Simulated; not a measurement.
# CH₄FInOS: single points with varied inputs

How do the results and run time of CH₄FInOS respond when the settings are drawn wide?

Computed with an electronic-structure code, Gaussian basis. Level: the settings change from run to run.

## 1. The geometry

The structure was relaxed beforehand with PBE0-D4 in a triple-zeta def2 set. In takes a core potential in def2 sets; no spin-orbit term is included.

SMILES `C[O][In]([F])[SH]`, 9 atoms, charge 0, spin multiplicity 1.

Atoms are counted from 1 here; the program's logs count them from 0.

Bond lengths: C1–O2 1.412 Å, C1–H6 1.096 Å, C1–H7 1.096 Å, C1–H8 1.095 Å, O2–In3 1.961 Å, In3–F4 1.948 Å, In3–S5 2.345 Å, S5–H9 1.345 Å. Angles: O2–C1–H6 113.7°, O2–C1–H7 109.9°, O2–C1–H8 109.1°, H6–C1–H7 107.9°, H6–C1–H8 108.0°, H7–C1–H8 108.1°, C1–O2–In3 121.8°, O2–In3–F4 111.8°, O2–In3–S5 127.7°, F4–In3–S5 120.5°, In3–S5–H9 92.1°.

## 2. revPBE0/x2c-TZVPPall

This run has charge +1, multiplicity 2.

in.yaml

```yaml
crystal:
  periodic: [false, false, false]
  atoms:
    - {symbol: C, position_ang: [-0.878912, 0.061618, 1.486519]}
    - {symbol: O, position_ang: [-0.259113, 0.681656, 0.379791]}
    - {symbol: In, position_ang: [0.608570, -0.361429, -1.036501]}
    - {symbol: F, position_ang: [0.428011, -2.277389, -0.737000]}
    - {symbol: S, position_ang: [1.741106, 0.448563, -2.923845]}
    - {symbol: H, position_ang: [-0.953809, -1.027795, 1.395357]}
    - {symbol: H, position_ang: [-0.319246, 0.285912, 2.401644]}
    - {symbol: H, position_ang: [-1.892253, 0.461635, 1.599882]}
    - {symbol: H, position_ang: [1.525656, 1.727229, -2.565857]}
basis:
  gaussian: {orbitals: x2c-TZVPPall}
total_charge: 1
magnetization: {spin_polarized: true, initial_magnetization: 1}
hamiltonian: {xc: {name: revPBE0}}
```

Launch:

```bash
dft run in.yaml --threads 4 --pin off --events-out ev --progress --plain --max-ram 10444MiB
```

The log of the run:

```text
Functional definition: revPBE0
  name "revPBE0"
  cite "Zhang & Yang, Phys. Rev. Lett. 80, 890 (1998) doi:10.1103/PhysRevLett.80.890"
  cite "Adamo & Barone, J. Chem. Phys. 110, 6158 (1999) doi:10.1063/1.478522"
  cite "Perdew, Burke & Ernzerhof, Phys. Rev. Lett. 77, 3865 (1996) doi:10.1103/PhysRevLett.77.3865"
  parameter a = 0.25
  parameter kappa = 1.245
  parameter beta = 0.06672455060314922
  exchange = (1 - a)*pbe_x(kappa = kappa, mu = beta*pi^2/3) + a*exact_x
  correlation = pbe_c(beta = beta)
1712 factors; their error is unknown
mean field evaluation 1: about -176732.8001 eV, gradient 7.3e1 eV
mean field evaluation 2: about -176424.5739 eV, gradient 2.3e2 eV
mean field evaluation 4: about -176742.8329 eV, gradient 4.6e1 eV
mean field evaluation 8: about -176752.8613 eV, gradient 1.7e0 eV
mean field evaluation 16: about -176753.2982 eV, gradient 4.1e-2 eV
mean field evaluation 32: about -176753.2982 eV, gradient 1.8e-4 eV
mean field -176753.29822386 eV, -6495.5639020382 hartree, gradient 2.6e-5 eV, S^2 0.764863; 4 other end points of the search recorded, 0 dependent functions left out
reference -176753.29826445 eV, -6495.5639035298 hartree; 46, 45 occupied and 205, 206 virtual orbitals, 1712 factors
Total energy: -176753.29826445 eV, -6495.5639035298 hartree
Relativity: scalar
```

Wall time 15 s (4 threads of Intel Xeon at 2.80GHz, shared host); peak memory 1.2 GiB.

⟨S²⟩ 0.765.

## 3. r2SCAN50/def2-SVPD

Options: charge -1, multiplicity 2.

Edit in.yaml of step 2 so:

```diff
@@ -13,5 +13,5 @@
 basis:
-  gaussian: {orbitals: x2c-TZVPPall}
-total_charge: 1
+  gaussian: {orbitals: def2-SVPD}
+total_charge: -1
 magnetization: {spin_polarized: true, initial_magnetization: 1}
-hamiltonian: {xc: {name: revPBE0}}
+hamiltonian: {xc: {name: r2SCAN50}}
```

Launched as before.

The log of the run, cut to the lines that bear on the results:

```text
Functional definition: r2SCAN50
  name "r2SCAN50"
  cite "Bursch, Neugebauer, Ehlert & Grimme, J. Chem. Phys. 156, 134105 (2022) doi:10.1063/5.0086040"
  cite "Furness, Kaplan, Ning, Perdew & Sun, J. Phys. Chem. Lett. 11, 8208 (2020) doi:10.1021/acs.jpclett.0c02405"
  cite "Furness, Kaplan, Ning, Perdew & Sun, J. Phys. Chem. Lett. 11, 9248 (2020) doi:10.1021/acs.jpclett.0c03077"
  parent r2scan
[...]
1594 factors; their error is unknown
[...]
mean field -21864.85750329 eV, -803.5186927130 hartree, gradient 3.3e-5 eV, S^2 0.754734; 2 other end points of the search recorded, 0 dependent functions left out
reference -21864.85752606 eV, -803.5186935499 hartree; 33, 32 occupied and 124, 125 virtual orbitals, 1594 factors
Total energy: -21864.85752606 eV, -803.5186935499 hartree
```

Wall time 8.5 s (4 threads of Intel Xeon at 2.80GHz, shared host); peak memory 0.71 GiB.

⟨S²⟩ 0.755.

## 4. CAM-B3LYP/def2-TZVPP

This run has multiplicity 3.

Edit in.yaml of step 3 so:

```diff
@@ -13,5 +13,5 @@
 basis:
-  gaussian: {orbitals: def2-SVPD}
-total_charge: -1
-magnetization: {spin_polarized: true, initial_magnetization: 1}
-hamiltonian: {xc: {name: r2SCAN50}}
+  gaussian: {orbitals: def2-TZVPP}
+magnetization: {spin_polarized: true, initial_magnetization: 2}
+hamiltonian: {xc: {name: CAM-B3LYP}}
+output: {forces: true}
```

The command is unchanged.

The log of the run, cut to the lines that bear on the results:

```text
Functional definition: CAM-B3LYP
  name "CAM-B3LYP"
  cite "Yanai, Tew & Handy, Chem. Phys. Lett. 393, 51 (2004) doi:10.1016/j.cplett.2004.06.011"
  cite "Iikura, Tsuneda, Yanai & Hirao, J. Chem. Phys. 115, 3540 (2001) doi:10.1063/1.1383587"
  cite "Becke, Phys. Rev. A 38, 3098 (1988) doi:10.1103/PhysRevA.38.3098"
  cite "Lee, Yang & Parr, Phys. Rev. B 37, 785 (1988) doi:10.1103/PhysRevB.37.785"
  cite "Vosko, Wilk & Nusair, Can. J. Phys. 58, 1200 (1980) doi:10.1139/p80-159"
[...]
  # Exact exchange under (alpha + beta erf(omega r))/r, Becke's under what is left of 1/r.
[...]
1484 factors; their error is unknown
343 factors; integrals over basis functions are off by at most 1.4e-5 eV
[...]
mean field -21873.64452524 eV, -803.8416098137 hartree, gradient 1.6e-6 eV, S^2 2.022049; 6 other end points of the search recorded, 0 dependent functions left out
[...]
Total energy: -21873.64467399 eV, -803.8416152801 hartree
Atom 0 at    -0.878912     0.061618     1.486519 Å, force    -0.122073    -0.162193    -0.323569 eV/Å
Atom 1 at    -0.259113     0.681656     0.379791 Å, force    -1.814130     1.383727     3.141751 eV/Å
Atom 2 at     0.608570    -0.361429    -1.036501 Å, force     0.385964    -1.655342    -0.508839 eV/Å
Atom 3 at     0.428011    -2.277389    -0.737000 Å, force    -0.164992    -1.140056     0.234178 eV/Å
Atom 4 at     1.741106     0.448563    -2.923845 Å, force     1.400477     1.145254    -2.352391 eV/Å
Atom 5 at    -0.953809    -1.027795     1.395357 Å, force     0.178711     0.124594    -0.163006 eV/Å
Atom 6 at    -0.319246     0.285912     2.401644 Å, force    -0.006353     0.217733    -0.049281 eV/Å
Atom 7 at    -1.892253     0.461635     1.599882 Å, force     0.115641     0.202329     0.076603 eV/Å
Atom 8 at     1.525656     1.727229    -2.565857 Å, force     0.026754    -0.116045    -0.055447 eV/Å
Dipole moment:    -0.180418     0.709891     0.308928 e Å
```

Wall time 21 s (4 threads of Intel Xeon at 2.80GHz, shared host); peak memory 1.4 GiB.

Largest force 3.883 eV/Å, dipole 3.82 D, ⟨S²⟩ 2.022.

## 5. MP2/x2c-TZVPPall

Options: atoms shaken by 0.03 Å.

in.yaml

```yaml
crystal:
  periodic: [false, false, false]
  atoms:
    - {symbol: C, position_ang: [-0.896435, 0.056875, 1.477415]}
    - {symbol: O, position_ang: [-0.250199, 0.718114, 0.337875]}
    - {symbol: In, position_ang: [0.613913, -0.359951, -1.041046]}
    - {symbol: F, position_ang: [0.420667, -2.289772, -0.753189]}
    - {symbol: S, position_ang: [1.728207, 0.419763, -2.946536]}
    - {symbol: H, position_ang: [-0.946659, -1.039754, 1.359312]}
    - {symbol: H, position_ang: [-0.358362, 0.295411, 2.371741]}
    - {symbol: H, position_ang: [-1.945529, 0.414404, 1.602352]}
    - {symbol: H, position_ang: [1.525499, 1.733165, -2.559636]}
basis:
  gaussian: {orbitals: x2c-TZVPPall}
hamiltonian: {xc: {name: HF}}
correlation: {method: mp2}
output: {forces: true}
```

Same command.

The log of the run, cut to the lines that bear on the results:

```text
Functional definition: HF
  name "HF"
  cite "Fock, Z. Phys. 61, 126 (1930) doi:10.1007/BF01340294"
  parent pbe
[...]
1743 factors; integrals over basis functions are off by at most 1.3e-3 eV
[...]
mean field -176650.71032819 eV, -6491.7938664090 hartree, gradient 1.7e-6 eV, S^2 0.000000; 0 other end points of the search recorded, 0 dependent functions left out
26 core orbitals not correlated: weight in the atoms' cores, before any rotation towards them, 1.000 or more for the frozen orbitals, at most 0.000 for the correlated occupied ones
reference -176650.71032819 eV, -6491.7938664090 hartree; 20, 20 occupied and 205, 205 virtual orbitals, 1743 factors
second order -31.19515467 eV of doubles, -0.00000000 eV of singles
[...]
Total energy: -176681.90548286 eV, -6492.9402671983 hartree
Relativity: scalar
Atom 0 at    -0.896435     0.056875     1.477415 Å, force    -0.693602    -0.139203    -1.060824 eV/Å
Atom 1 at    -0.250199     0.718114     0.337875 Å, force    -0.680068    -0.352610     1.001132 eV/Å
Atom 2 at     0.613913    -0.359951    -1.041046 Å, force     0.009627    -0.288254    -0.136235 eV/Å
Atom 3 at     0.420667    -2.289772    -0.753189 Å, force     0.031821     0.292391    -0.019516 eV/Å
Atom 4 at     1.728207     0.419763    -2.946536 Å, force    -0.169718     1.030019     0.366271 eV/Å
Atom 5 at    -0.946659    -1.039754     1.359312 Å, force     0.132830     0.471501     0.044505 eV/Å
Atom 6 at    -0.358362     0.295411     2.371741 Å, force     0.386698     0.121892     0.452562 eV/Å
Atom 7 at    -1.945529     0.414404     1.602352 Å, force     0.828368    -0.056026    -0.343808 eV/Å
Atom 8 at     1.525499     1.733165    -2.559636 Å, force     0.154046    -1.079709    -0.304087 eV/Å
Dipole moment:     0.004123     0.387846     0.059020 e Å
```

Wall time 12 s (4 threads of Intel Xeon at 2.80GHz, shared host); peak memory 0.88 GiB.

Largest force 1.275 eV/Å, dipole 1.88 D.

## 6. PBEsol/STO-3G

This run has charge -1, multiplicity 2, atoms shaken by 0.15 Å, the search for lower states set to light.

in.yaml

```yaml
crystal:
  periodic: [false, false, false]
  atoms:
    - {symbol: C, position_ang: [-0.638031, 0.203127, 1.633132]}
    - {symbol: O, position_ang: [-0.327611, 0.481819, 0.332862]}
    - {symbol: In, position_ang: [0.782454, -0.138769, -0.896149]}
    - {symbol: F, position_ang: [0.343755, -2.310087, -0.747099]}
    - {symbol: S, position_ang: [1.787810, 0.376484, -3.065753]}
    - {symbol: H, position_ang: [-0.973197, -1.010447, 1.284958]}
    - {symbol: H, position_ang: [-0.560755, 0.270456, 2.339246]}
    - {symbol: H, position_ang: [-1.950401, 0.312894, 1.639949]}
    - {symbol: H, position_ang: [1.362763, 1.590212, -2.592804]}
basis:
  gaussian: {orbitals: STO-3G}
total_charge: -1
magnetization: {spin_polarized: true, initial_magnetization: 1}
hamiltonian: {xc: {name: PBEsol}}
scf: {lower_state_search: light}
output: {forces: true}
```

Launched as before.

The log of the run, cut to the lines that bear on the results:

```text
Functional definition: PBEsol
  name "PBEsol"
  cite "Perdew et al., Phys. Rev. Lett. 100, 136406 (2008) doi:10.1103/PhysRevLett.100.136406"
  cite "Perdew, Burke & Ernzerhof, Phys. Rev. Lett. 77, 3865 (1996) doi:10.1103/PhysRevLett.77.3865"
  parent pbesol
[...]
738 factors; integrals over basis functions are off by at most 4.5e-5 eV
[...]
mean field -171045.11592007 eV, -6285.7920715190 hartree, gradient 2.0e-5 eV, S^2 0.751632; 3 other end points of the search recorded, 0 dependent functions left out
[...]
reference -171045.11594190 eV, -6285.7920723213 hartree; 47, 46 occupied and 8, 9 virtual orbitals, 738 factors
Total energy: -171045.11594190 eV, -6285.7920723213 hartree
Atom 0 at    -0.638031     0.203127     1.633132 Å, force   -15.809495   -12.082002   -52.716012 eV/Å
Atom 1 at    -0.327611     0.481819     0.332862 Å, force     1.648917     4.158672    -1.255393 eV/Å
Atom 2 at     0.782454    -0.138769    -0.896149 Å, force     2.561001    -3.622563     0.703256 eV/Å
Atom 3 at     0.343755    -2.310087    -0.747099 Å, force     0.095162     2.636583    -0.371937 eV/Å
Atom 4 at     1.787810     0.376484    -3.065753 Å, force    -1.302887     0.241982     0.242877 eV/Å
Atom 5 at    -0.973197    -1.010447     1.284958 Å, force     1.577701     1.637464     3.548755 eV/Å
Atom 6 at    -0.560755     0.270456     2.339246 Å, force     8.497905     5.806202    49.598498 eV/Å
Atom 7 at    -1.950401     0.312894     1.639949 Å, force     2.320720     0.925898     0.897156 eV/Å
Atom 8 at     1.362763     1.590212    -2.592804 Å, force     0.410975     0.297765    -0.647200 eV/Å
Dipole moment:    -0.140143     0.250161    -0.116519 e Å
```

It took 1.4 s on 4 threads of Intel Xeon at 2.80GHz, shared host.

Largest force 56.346 eV/Å, ⟨S²⟩ 0.752.

(Part 1 of 2 ends here.)
